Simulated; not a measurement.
# BaTiO3: energies, forces and stress near the listed structure, part 2 of 2

A set of self-consistent runs on BaTiO3 under random distortions, distortions that keep the symmetry, to map its energy surface near the listed cell.

DFT PBE, scalar-relativistic, plane waves, PAW. The steps go on from the part before.

### 4 A change within the space group

Against the listed cell: strain xx, yy, zz, yz, xz, xy = +3.7, +3.7, +5.2, +0.0, +0.0, +0.0 %; atoms moved by 0.15 Å root mean square, at most 0.25 Å.

Contents of input.yaml:

```yaml
crystal:
  lattice:
    - [2.9324315515, 1.6930401456, 2.4393208978]
    - [-2.9324315515, 1.6930401456, 2.4393208978]
    - [0.0, -3.3860802913, 2.4393208978]
  atoms:
    - { symbol: Ba, position: [0.0239433844, 0.0239433844, 0.0239433844] }
    - { symbol: Ti, position: [0.4479175783, 0.4479175783, 0.4479175783] }
    - { symbol: O, position: [0.5050253713, 0.5050253713, 0.0372882946] }
    - { symbol: O, position: [0.0372882946, 0.5050253713, 0.5050253713] }
    - { symbol: O, position: [0.5050253713, 0.0372882946, 0.5050253713] }
basis:
  ecutwfc: 420
kpoints:
  mp_grid: { grid: [9, 9, 9] }
hamiltonian:
  xc: pbe
scf:
  occupations: { method: gaussian, width: 0.02 }
output:
  forces: true
  stress: true
  eigenvalues: true
```

The run is started by

```
dft run input.yaml --threads 1 --pin off --max-ram 2560MiB --backend cpu --events-out ev --progress --plain --runs-dir out
```

Output:

```text
Warning: RAYON_NUM_THREADS=1 ignored (pool sized by the plan → 1); use --threads N
Engine: dft, aarch64-unknown-linux-gnu
Pseudopotentials: kind: paw
Pseudopotential: Ba, paw, valence charge 10, recommended cutoff 420 eV (normal), Ba.paw
Pseudopotential: Ti, paw, valence charge 12, recommended cutoff 420 eV (normal), Ti.paw
Pseudopotential: O, paw, valence charge 6, recommended cutoff 420 eV (normal), O.paw
Functional definition: PBE
  parameter kappa = 0.804
  parameter beta = 0.06672455060314922
  exchange = pbe_x(kappa = kappa, mu = beta*pi^2/3)
  correlation = pbe_c(beta = beta)
Crystal: 5 atoms, lattice volume = 72.663 Å³
Basis set: ecut = 420 eV, 1377 PW (Γ), exchange–correlation on 60×60×60 points (8 copies of the dense FFT grid, shifted against one another)
Bands: 25, of which v1, the nominal top of the filled ones, is band 20 counted from 1 (19 counted from 0)
Symmetry: 6 space group operations
Space group: R3m (ITA 160), of the structure as read, at distance tolerance 4.2e-5 Å
k-points: 85 of 729 (time reversal used)
Non-local potential: Ba, projectors of the file, l = 0: 3, l = 1: 2, l = 2: 2, l = 3: 2
Non-local potential: Ti, projectors of the file, l = 0: 3, l = 1: 2, l = 2: 3, l = 3: 1
Non-local potential: O, projectors of the file, l = 0: 2, l = 1: 2, l = 2: 1
PAW form: soft (Blöchl's): semilocal exchange-correlation on the pseudo side does not see the compensation charge
PAW one-centre angular grid: Ba, 194 points (default); XC on 64 Gauss nodes
PAW one-centre angular grid: Ti, 590 points (default); XC on 64 Gauss nodes
PAW one-centre angular grid: O, 110 points (default); XC on 64 Gauss nodes
Initial density: superposition of atomic densities (neutral atoms: chi_scale 0, normalization atom), corrected by the library's trained network
Initial wavefunctions: pseudopotential atomic-orbital guess
Functional: x = pbe(κ = 0.804, μ = 0.2195149727645171), c = pbe(β = 0.06672455060314922)
SCF iter   1: F=—  HF=-10158.898061 eV  |F-HF|=—  |Δ(HF+E_count)|=         —  Δρ=3.05e-3  dr2=4.40e-3  ethr=1.77e-3  ⟨swp⟩=6.8  Hψ=11227  notcnv=0
preconditioner: auto → Resta (q_TF=auto, 2.470 Å⁻¹)  ε∞=5.2  [insulator: Δε(μ)=3.915 eV  Ē_g=11.622 eV  σ=0.020 eV  W_gap=1.00  n_scr=18 (ndim 8)  ℏωp=23.9 eV  f_vac=0.000  D(μ)=0.00/eV (n_scr^D=0)  ε∞_Penn≈5.2]
SCF iter   2: F=—  HF=-10158.898385 eV  |F-HF|=—  |Δ(HF+E_count)|=   3.23e-4  Δρ=1.31e-3  dr2=6.13e-4  ethr=1.10e-5  ⟨swp⟩=2.4  Hψ=4678  notcnv=0  defer=80
SCF iter   3: F=—  HF=-10158.898658 eV  |F-HF|=—  |Δ(HF+E_count)|=   2.73e-4  Δρ=4.30e-4  dr2=1.06e-4  ethr=1.53e-6  ⟨swp⟩=2.8  Hψ=3641  notcnv=0
automatic band count: iteration 3 solves 24 bands in place of 25: the levels show a gap, and the empty bands left out lie too high to hold charge; the band table lists the bands solved (type scf.n_extra_bands for more)
SCF iter   4: F=—  HF=-10158.898688 eV  |F-HF|=—  |Δ(HF+E_count)|=   3.03e-5  Δρ=8.86e-5  dr2=7.40e-6  ethr=2.64e-7  ⟨swp⟩=2.7  Hψ=3343  notcnv=0
SCF iter   5: F=—  HF=-10158.898596 eV  |F-HF|=—  |Δ(HF+E_count)|=   9.15e-5  Δρ=2.07e-5  dr2=3.30e-7  ethr=1.85e-8  ⟨swp⟩=2.1  Hψ=3515  notcnv=0
SCF iter   6: F=-10158.898596 eV  HF=-10158.898596 eV  |F-HF|=6.98e-10  |Δ(HF+E_count)|=   8.78e-8  Δρ=4.50e-6  dr2=1.99e-8  ethr=2.50e-10  ⟨swp⟩=6.3  Hψ=9419  notcnv=0
SCF 1 converged in 6 iterations: F = -10158.898596 eV  dr2 = 1.99e-8
SCF converged after 6 iterations
Free energy (F): -10158.898596 eV
Harris-Foulkes:  -10158.898596 eV  (|F-HF|=6.98e-10)
Internal energy: -10158.898596 eV  (E = F + TS)
E sigma→0 (E₀):  -10158.898596 eV
Fermi energy:    10.291626 eV
--- Per-component energies (eV) ---
  E_band       = -203.947272
  E_kinetic    = 972.598397
  E_local      = -2452.274965  (includes V_loc(G=0)·N_el)
  E_nonlocal   = 205.532086
  E_hartree    = 963.679021
  E_xc         = -490.800447
  E_vxc        = -545.068683  (∫ρ·V_xc dr)
  E_paw        = -6746.504481  (= ΣΔE_a)
  E_vpaw       = -312.103426  (= ΣTr[D̂ρ^β])
  E_aug_tail   = 0.007532  (compensation charges beyond the density's cutoff)
  E_ewald      = -2611.135739
  E_smearing   = -0.000000  (= −TS)
  E_closure    = -0.000000  (closes the sum)
  Σ components = -10158.898596   (vs F -10158.898596, Δ=0.00e0)
--- Forces (eV/Å), atoms counted from 1 ---
  atom   1  Ba     0.00000000     0.00000000    -1.46771654
  atom   2  Ti    -0.00000000    -0.00000000     4.62206673
  atom   3  O      0.00000000     1.89140682    -1.05145431
  atom   4  O     -1.63800635    -0.94570341    -1.05145431
  atom   5  O      1.63800635    -0.94570341    -1.05145431
  max |Σ_I F_I| component: 1.27e-5 eV/Å
--- Stress (GPa, compression-positive) ---
        6.199408      -0.000000       0.000000
       -0.000000       6.199408       0.000000
        0.000000       0.000000       5.709243
  P = ⅓ Tr σ = 6.0360 GPa (60.360 kbar)
--- Band table (eV; the first three rows and the last of 85) ---
  k-point 0: bands = ["-46.8508", "-23.3285", "-23.3285", "-23.2546", "-16.6811", "-7.8952", "-7.2307", "-7.2307", "-1.8708", "-1.8080", "-1.8080", "6.5576", "6.5576", "6.5963", "6.7111", "6.7111", "7.2224", "7.2303", "7.2303", "7.5620", "12.6288", "12.6288", "12.6378", "13.4009"]
  k-point 1: bands = ["-46.8508", "-23.3310", "-23.3284", "-23.2556", "-16.6744", "-7.8928", "-7.2349", "-7.2281", "-1.8617", "-1.7967", "-1.7814", "6.3235", "6.4132", "6.5497", "6.6663", "6.7343", "7.1047", "7.1800", "7.4078", "7.5750", "12.4666", "12.6856", "12.7229", "13.5980"]
  k-point 2: bands = ["-46.8506", "-23.3375", "-23.3281", "-23.2577", "-16.6571", "-7.8994", "-7.2303", "-7.2214", "-1.8362", "-1.7680", "-1.7166", "5.8557", "6.1669", "6.3803", "6.6717", "6.6904", "6.9721", "7.0811", "7.4721", "7.5954", "12.3982", "12.7986", "12.8712", "14.0763"]
  k-point 84: bands = ["-46.8494", "-23.3551", "-23.3551", "-23.2788", "-16.5492", "-7.2967", "-7.1843", "-7.1681", "-2.3156", "-2.2418", "-2.1989", "5.0233", "5.6007", "5.6082", "5.9907", "6.0606", "6.4888", "8.2437", "8.2585", "8.3216", "12.5609", "13.5650", "13.5767", "14.5415"]
```

It took 13 s on 1 thread of Arm Neoverse V2, shared host; peak memory 0.47 GiB.

### 5 A random distortion, cell strained

The change: strain xx, yy, zz, yz, xz, xy = +4.7, +4.9, +5.1, -0.2, +0.5, -0.2 %; atoms moved by 0.06 Å root mean square, at most 0.08 Å.

Contents of input.yaml:

```yaml
crystal:
  lattice:
    - [2.9687596066, 1.7023955384, 2.4480420703]
    - [-2.9517460714, 1.7130829842, 2.4197684042]
    - [0.0177623672, -3.4289715728, 2.4434056939]
  atoms:
    - { symbol: Ba, position: [0.0058728791, 0.0088898207, 0.008542231] }
    - { symbol: Ti, position: [0.4835132153, 0.4811222979, 0.4859443612] }
    - { symbol: O, position: [0.5161884933, 0.517256625, 0.0320089363] }
    - { symbol: O, position: [0.0105634428, 0.5040755814, 0.4899711743] }
    - { symbol: O, position: [0.5030619695, 0.0078556749, 0.5027332972] }
basis:
  ecutwfc: 420
kpoints:
  mp_grid: { grid: [9, 9, 9] }
hamiltonian:
  xc: pbe
scf:
  occupations: { method: gaussian, width: 0.02 }
output:
  forces: true
  stress: true
  eigenvalues: true
  populations: true
```

The run is started by

```
dft run input.yaml --threads 1 --pin off --max-ram 2560MiB --backend cpu --events-out ev --progress --plain --runs-dir out
```

Output:

```text
Warning: RAYON_NUM_THREADS=1 ignored (pool sized by the plan → 1); use --threads N
[... 10 set-up lines as earlier in the session ...]
Crystal: 5 atoms, lattice volume = 74.114 Å³
Basis set: ecut = 420 eV, 1409 PW (Γ), exchange–correlation on 60×60×60 points (8 copies of the dense FFT grid, shifted against one another)
Bands: 25, of which v1, the nominal top of the filled ones, is band 20 counted from 1 (19 counted from 0)
Symmetry: 1 space group operations
Space group: P1 (ITA 1), of the structure as read, at distance tolerance 4.2e-5 Å
k-points: 365 of 729 (time reversal used)
[... 10 set-up lines as earlier in the session ...]
SCF iter   1: F=—  HF=-10159.170596 eV  |F-HF|=—  |Δ(HF+E_count)|=         —  Δρ=1.78e-3  dr2=2.11e-3  ethr=1.77e-3  ⟨swp⟩=6.5  Hψ=46375  notcnv=0
preconditioner: auto → Resta (q_TF=auto, 2.462 Å⁻¹)  ε∞=6.5  [insulator: Δε(μ)=1.953 eV  Ē_g=10.079 eV  σ=0.020 eV  W_gap=1.00  n_scr=18 (ndim 8)  ℏωp=23.6 eV  f_vac=0.001  D(μ)=0.00/eV (n_scr^D=0)  ε∞_Penn≈6.5]
SCF iter   2: F=—  HF=-10159.171007 eV  |F-HF|=—  |Δ(HF+E_count)|=   4.12e-4  Δρ=8.51e-4  dr2=5.30e-4  ethr=5.28e-6  ⟨swp⟩=2.0  Hψ=19067  notcnv=0  defer=106
SCF iter   3: F=—  HF=-10159.171179 eV  |F-HF|=—  |Δ(HF+E_count)|=   1.72e-4  Δρ=1.26e-4  dr2=1.95e-5  ethr=1.33e-6  ⟨swp⟩=2.3  Hψ=11317  notcnv=0  defer=106
SCF iter   4: F=—  HF=-10159.171187 eV  |F-HF|=—  |Δ(HF+E_count)|=   7.44e-6  Δρ=3.28e-5  dr2=4.98e-7  ethr=4.87e-8  ⟨swp⟩=2.4  Hψ=15489  notcnv=0  defer=106
iter 5 did not close the SCF: its close was put off for the readings that it lacked (scf_convergence_deferred on its scf_iter line)
SCF iter   5: F=-10159.171187 eV  HF=-10159.171187 eV  |F-HF|=3.16e-8  |Δ(HF+E_count)|=   3.43e-7  Δρ=8.58e-6  dr2=6.04e-8  ethr=1.24e-9  ⟨swp⟩=2.0  Hψ=15619  notcnv=0  defer=106
SCF iter   6: F=-10159.171187 eV  HF=-10159.171187 eV  |F-HF|=1.40e-10  |Δ(HF+E_count)|=   5.25e-9  Δρ=3.33e-6  dr2=6.96e-9  ethr=1.51e-10  ⟨swp⟩=6.7  Hψ=43051  notcnv=0
SCF 1 converged in 6 iterations: F = -10159.171187 eV  dr2 = 6.96e-9
SCF converged after 6 iterations
Free energy (F): -10159.171187 eV
Harris-Foulkes:  -10159.171187 eV  (|F-HF|=1.40e-10)
Internal energy: -10159.171187 eV  (E = F + TS)
E sigma→0 (E₀):  -10159.171187 eV
Fermi energy:    9.343205 eV
--- Per-component energies (eV) ---
  E_band       = -217.767887
  E_kinetic    = 957.471741
  E_local      = -2298.867566  (includes V_loc(G=0)·N_el)
  E_nonlocal   = 203.160063
  E_hartree    = 884.381417
  E_xc         = -487.753812
  E_vxc        = -541.006254  (∫ρ·V_xc dr)
  E_paw        = -6743.106628  (= ΣΔE_a)
  E_vpaw       = -307.298140  (= ΣTr[D̂ρ^β])
  E_aug_tail   = 0.007382  (compensation charges beyond the density's cutoff)
  E_ewald      = -2674.463783
  E_smearing   = -0.000000  (= −TS)
  E_closure    = -0.000000  (closes the sum)
  Σ components = -10159.171187   (vs F -10159.171187, Δ=0.00e0)
--- Forces (eV/Å), atoms counted from 1 ---
  atom   1  Ba     0.05601663    -0.13725673    -0.32381096
  atom   2  Ti    -0.12792214     0.64490947    -1.05366213
  atom   3  O      0.08877464    -0.52698202    -0.13134866
  atom   4  O      0.73635691    -0.11706247     0.76604278
  atom   5  O     -0.75322756     0.13638986     0.74281368
  max |Σ_I F_I| component: 3.47e-5 eV/Å
--- Stress (GPa, compression-positive) ---
      -13.942171       0.743022      -0.628327
        0.743022     -13.317987      -0.621496
       -0.628327      -0.621496     -12.953356
  P = ⅓ Tr σ = -13.4045 GPa (-134.045 kbar)
--- Band table (eV; the first three rows and the last of 365) ---
  k-point 0: bands = ["-48.4376", "-24.6535", "-24.6174", "-24.6103", "-16.7332", "-8.1104", "-7.4873", "-7.4371", "-1.8842", "-1.8714", "-1.8633", "6.1185", "6.1490", "6.1742", "7.2372", "7.3137", "7.4784", "7.8191", "7.9099", "7.9929", "10.3317", "10.4177", "10.5791", "11.8921", "11.9967"]
  k-point 1: bands = ["-48.4376", "-24.6562", "-24.6174", "-24.6103", "-16.7272", "-8.1021", "-7.4927", "-7.4350", "-1.8721", "-1.8595", "-1.8408", "5.9545", "6.1389", "6.1608", "7.1343", "7.2059", "7.3987", "7.6494", "7.9053", "7.9613", "10.3573", "10.5412", "10.6174", "11.8950", "12.2629"]
  k-point 2: bands = ["-48.4374", "-24.6629", "-24.6173", "-24.6102", "-16.7117", "-8.0946", "-7.4912", "-7.4288", "-1.8436", "-1.8313", "-1.7797", "5.5662", "6.1019", "6.1258", "6.9115", "6.9747", "7.2152", "7.3345", "7.8024", "7.8490", "10.3858", "10.8199", "10.9112", "11.8938", "12.7413"]
  k-point 364: bands = ["-48.4372", "-24.6558", "-24.6393", "-24.6134", "-16.6725", "-8.0913", "-7.4595", "-7.3453", "-1.8372", "-1.7803", "-1.7066", "4.9091", "5.7413", "5.9078", "6.1406", "6.3152", "7.0760", "7.3552", "7.4001", "7.5503", "10.7972", "11.4588", "11.5045", "12.3573", "13.5773"]
--- Löwdin populations: 5 sites ---
  site symbol       q [e]
     0     Ba      8.2471
     1     Ti     10.7605
     2      O      6.8637
     3      O      6.8932
     4      O      6.8844
  spilling = 0.008774 (of n_electrons = 40.000000)
```

Run time: 75 s. Hardware: 1 thread of Arm Neoverse V2, shared host; peak memory 0.81 GiB.

By site:

```csv
atom,Löwdin electrons
Ba1,8.25
Ti2,10.76
O3,6.86
O4,6.89
O5,6.88
```

The Löwdin counts miss 0.35 of the 40 electrons, which the atomic orbitals do not span, so they are no charges.

### 6 Changed: ecutwfc 14.7 Ry, scf.algorithm direct_min

Changes to input.yaml since step 5:

```diff
@@ -12,3 +12,3 @@
 basis:
-  ecutwfc: 420
+  ecutwfc: "14.7 Ry"
 kpoints:
@@ -19,6 +19,6 @@
   occupations: { method: gaussian, width: 0.02 }
+  algorithm: direct_min
 output:
   forces: true
+  eigenvalues: true
   stress: true
-  eigenvalues: true
-  populations: true
```

The run is started by

```
dft run input.yaml --threads 1 --pin off --max-ram 2560MiB --backend cpu --events-out ev --progress --plain --runs-dir out
```

Output:

```text
Warning: basis.ecutwfc = 200.00368890801178 eV is below the records' recommended 420 eV, and the density's cutoff is lower with it unless basis.ecutrho_ratio is high enough to keep the records' density cutoff: compare with a run at a higher cutoff
Warning: RAYON_NUM_THREADS=1 ignored (pool sized by the plan → 1); use --threads N
[... 10 set-up lines as earlier in the session ...]
Crystal: 5 atoms, lattice volume = 74.114 Å³
Basis set: ecut = 200.00368890801178 eV, 461 PW (Γ), exchange–correlation on 40×40×40 points (8 copies of the dense FFT grid, shifted against one another)
Bands: 25, of which v1, the nominal top of the filled ones, is band 20 counted from 1 (19 counted from 0)
[... 2 set-up lines as earlier in the session ...]
k-points: 365 of 729 (time reversal used)
[... 10 set-up lines as earlier in the session ...]
SCF iter   1: F=—  HF=-10137.016196 eV  |F-HF|=—  |Δ(HF+E_count)|=         —  Δρ=1.28e-1  dr2=5.46e0  ethr=1.77e-3  ⟨swp⟩=7.9  Hψ=39493  notcnv=4
preconditioner: auto → Resta (q_TF=auto, 2.462 Å⁻¹)  ε∞=5.9  [insulator: Δε(μ)=1.717 eV  Ē_g=10.726 eV  σ=0.020 eV  W_gap=1.00  n_scr=18 (ndim 8)  ℏωp=23.6 eV  f_vac=0.001  D(μ)=0.00/eV (n_scr^D=0)  ε∞_Penn≈5.9]
SCF iter   2: F=—  HF=-10138.533565 eV  |F-HF|=—  |Δ(HF+E_count)|=    1.52e0  Δρ=1.40e-1  dr2=1.26e1  ethr=1.77e-3  ⟨swp⟩=5.1  Hψ=34086  notcnv=0  defer=19
iter 3 solved again at ethr=6.76e-5 eV; its pass at ethr=1.77e-3 eV (dr2=2.70e-2 eV) is discarded
SCF iter   3: F=—  HF=-10135.115586 eV  |F-HF|=—  |Δ(HF+E_count)|=    3.42e0  Δρ=4.70e-3  dr2=2.92e-2  ethr=6.76e-5  ⟨swp⟩=3.7  Hψ=43943  notcnv=0  defer=63
SCF iter   4: F=—  HF=-10135.104513 eV  |F-HF|=—  |Δ(HF+E_count)|=   1.11e-2  Δρ=4.11e-4  dr2=1.63e-4  ethr=6.76e-5  ⟨swp⟩=4.4  Hψ=20895  notcnv=0  defer=131
SCF iter   5: F=—  HF=-10135.104469 eV  |F-HF|=—  |Δ(HF+E_count)|=   4.33e-5  Δρ=9.83e-5  dr2=1.06e-5  ethr=4.06e-7  ⟨swp⟩=3.3  Hψ=21338  notcnv=0  defer=31
SCF iter   6: F=—  HF=-10135.104466 eV  |F-HF|=—  |Δ(HF+E_count)|=   3.15e-6  Δρ=4.83e-5  dr2=1.78e-6  ethr=2.64e-8  ⟨swp⟩=3.0  Hψ=21530  notcnv=0  defer=9
SCF iter   7: F=—  HF=-10135.104466 eV  |F-HF|=—  |Δ(HF+E_count)|=   4.71e-7  Δρ=1.81e-5  dr2=3.97e-7  ethr=4.46e-9  ⟨swp⟩=3.0  Hψ=18999  notcnv=0  defer=1
SCF iter   8: F=-10135.104466 eV  HF=-10135.104466 eV  |F-HF|=1.36e-8  |Δ(HF+E_count)|=   9.50e-8  Δρ=4.81e-6  dr2=1.57e-8  ethr=9.94e-10  ⟨swp⟩=2.2  Hψ=16518  notcnv=0
SCF 1 converged in 8 iterations: F = -10135.104466 eV  dr2 = 1.57e-8
  Residual-converged pass: ⟨swp⟩=3.0  Hψ=19646  notcnv=0  max |occ|·‖R‖ = 6.4e-6 eV (tolerance 6.7e-6 eV)  dr2=2.21e-8  dr2_onsite=8.77e-10  max |Δocc| = 0.0e0
SCF converged after 8 iterations
Stability not checked: this state was not tested for a lower state beside it, because a direct minimisation reached the state, and no test of it is asked (direct_minimisation; see scf.lower_state_search)
Free energy (F): -10135.104466 eV
Harris-Foulkes:  -10135.104466 eV  (|F-HF|=1.36e-8)
Internal energy: -10135.104466 eV  (E = F + TS)
E sigma→0 (E₀):  -10135.104466 eV
Fermi energy:    9.447650 eV
--- Per-component energies (eV) ---
  E_band       = -232.473381
  E_kinetic    = 1005.171436
  E_local      = -2249.444577  (includes V_loc(G=0)·N_el)
  E_nonlocal   = 157.965966
  E_hartree    = 854.487397
  E_xc         = -503.408175
  E_vxc        = -561.300451  (∫ρ·V_xc dr)
  E_paw        = -6725.468685  (= ΣΔE_a)
  E_vpaw       = -293.900129  (= ΣTr[D̂ρ^β])
  E_aug_tail   = 0.055956  (compensation charges beyond the density's cutoff)
  E_ewald      = -2674.463783
  E_smearing   = -0.000000  (= −TS)
  E_closure    = -0.000000  (closes the sum)
  Σ components = -10135.104466   (vs F -10135.104466, Δ=0.00e0)
--- Forces (eV/Å), atoms counted from 1 ---
  atom   1  Ba     0.05883722    -0.11904734    -0.42098552
  atom   2  Ti    -0.23389225     0.26376007     0.11473355
  atom   3  O      0.10293589     0.48563743    -0.85257477
  atom   4  O      0.41975774    -0.45260226     0.62870078
  atom   5  O     -0.34887098    -0.17341195     0.53383573
  max |Σ_I F_I| component: 4.34e-3 eV/Å
--- Stress (GPa, compression-positive) ---
      -14.670915       0.681856      -0.616720
        0.681856     -11.434602      -2.603782
       -0.616720      -2.603782     -12.950374
  P = ⅓ Tr σ = -13.0186 GPa (-130.186 kbar)
--- Band table (eV; the first three rows and the last of 365) ---
  k-point 0: bands = ["-50.1569", "-25.5883", "-25.5564", "-25.5390", "-16.5015", "-9.2235", "-8.7012", "-8.6328", "-1.7541", "-1.7413", "-1.7307", "6.2639", "6.3203", "6.3340", "7.2552", "7.3342", "7.4602", "8.0443", "8.0816", "8.1882", "10.5449", "10.6477", "10.8661", "12.2590", "12.4132"]
  k-point 1: bands = ["-50.1574", "-25.6221", "-25.5684", "-25.5675", "-16.4994", "-9.2281", "-8.7102", "-8.6309", "-1.7444", "-1.7317", "-1.7198", "6.0708", "6.2972", "6.3187", "7.1612", "7.2312", "7.3894", "7.7215", "8.0072", "8.0527", "10.5198", "10.6802", "10.7861", "12.2415", "12.6306"]
  k-point 2: bands = ["-50.1580", "-25.6544", "-25.6025", "-25.5847", "-16.4863", "-9.2288", "-8.7122", "-8.6268", "-1.7172", "-1.7052", "-1.6855", "5.6070", "6.2626", "6.2896", "6.9411", "6.9953", "7.2421", "7.3337", "7.7153", "7.7944", "10.4775", "10.9510", "10.9891", "12.1565", "12.9719"]
  k-point 364: bands = ["-50.1578", "-25.6539", "-25.5931", "-25.5564", "-16.4344", "-9.2223", "-8.6696", "-8.5604", "-1.7115", "-1.6965", "-1.6049", "4.8081", "5.8557", "5.9978", "6.2417", "6.5032", "7.0847", "7.3172", "7.4741", "7.6637", "11.1034", "11.5596", "11.5637", "12.6993", "13.7906"]
```

Wall time 89 s (1 thread of Arm Neoverse V2, shared host); peak memory 0.96 GiB.

```csv
run,ending,energy change,pressure (GPa),gap (eV),force (eV/Å),cycles,time
step 5,converged,0,-13.4,1.98,1.24,6,75 s
variant,converged,+4.81 eV/atom,-13.0,2.06,0.99,8,89 s
```

Changing the cutoff and solver moves the energy by +4.81 eV/atom, and the pressure goes from -13.4 to -13.0 GPa, the gap on the mesh goes from 1.98 to 2.06 eV and the largest force goes from 1.24 to 0.99 eV/Å. The lower cutoff gives the higher energy: the smaller basis describes the state less well. The log warns that the cutoff is under what these potentials recommend, so the shift is basis error. The variant is not converged in its settings.

### 7 Results

This closing draws on all 2 parts.

```
step                                case  energy (meV/atom)  pressure (GPa)  largest force (eV/Å)  gap on the mesh (eV)
                             listed cell                  0             5.0                  0.14                  2.47
   4     a change within the space group             +138.8             6.0                  4.62                  3.88
   5  a random distortion, cell strained              +84.3           -13.4                  1.24                  1.98
```

Energies are counted from the listed cell, with the smearing taken to zero. 

**Reading.** At the listed geometry the pressure is 5.0 GPa and the largest force 0.14 eV/Å: not this functional's equilibrium. No comparable point lies below the listed cell. The costliest is step 4, at 139 meV/atom. Among the distorted cells of the listed formula and level the largest force, 4.62 eV/Å, acts on Ti2 in step 4. Among the distorted cells of the listed formula and level the gap runs from 1.98 eV to 3.88 eV.

The gaps are Kohn-Sham values of a semilocal functional, not quasiparticle or optical gaps. Such gaps usually fall short of the measured ones.
